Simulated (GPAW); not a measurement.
Runs of GPAW 26.7.0 on NbRu3C. Symmetry: Pm-3m, No. 221, cubic system. The conventional cell has a = 4.065 Å, b = 4.065 Å, c = 4.065 Å, α = 90.00°, β = 90.00°, γ = 90.00°. Ru (site symmetry 4/mmm) is surrounded by 2 C at 2.03 Å. Around Nb (site symmetry m-3m) lie 12 Ru at 2.87 Å. C (site symmetry m-3m) is surrounded by 6 Ru at 2.03 Å. The cell comes from a database or a generator and needn't be the stable form of this composition.

```csv
level,gap on the mesh (eV),pressure (GPa),relaxed volume (Å³/atom)
PBEsol,none,0.0,12.88
PBEsol+D3(BJ),none,-0.1,12.61
PBEsol+D3,none,-0.1,(a)
PBEsol+D3(BJ)+ATM,none,-0.1,(b)
PBEsol+D4,none,0.0,12.76
```

Alike in all rows: task relaxation of cell and atoms; potentials or basis PAW data sets generated in the run's folder for this functional, pw; no spin polarisation; cell relaxed; k mesh 5 × 5 × 5; cutoff (eV) 800; smearing fermi-dirac 0.05 eV.

**Question.** Estimate the missing entries.

**Answer.** (a) 12.65; (b) 12.67.

Caveats: the real-space grid changes only in steps as the cell moves; pairwise dispersion overbinds metals, which lowers pressure and volume (some runs).

A k mesh can miss the band edges, and the runs leave out spin-orbit coupling on Nb, Ru.

A gap of «none» marks a metal or a gap under the smearing width.

Cost: 5 timed runs behind this (inputs of 5 atoms) took 68 to 71 s of wall time each (median 69 s), on one thread of AMD EPYC 9R45 (Zen 5). Among them: PBEsol cell relaxation, 68 s; PBEsol+D3 cell relaxation, 68 s; PBEsol+D3(BJ) cell relaxation, 70 s; PBEsol+D4 cell relaxation, 71 s. Each time covers all that its run computed. The hosts were shared, so the times are rough.
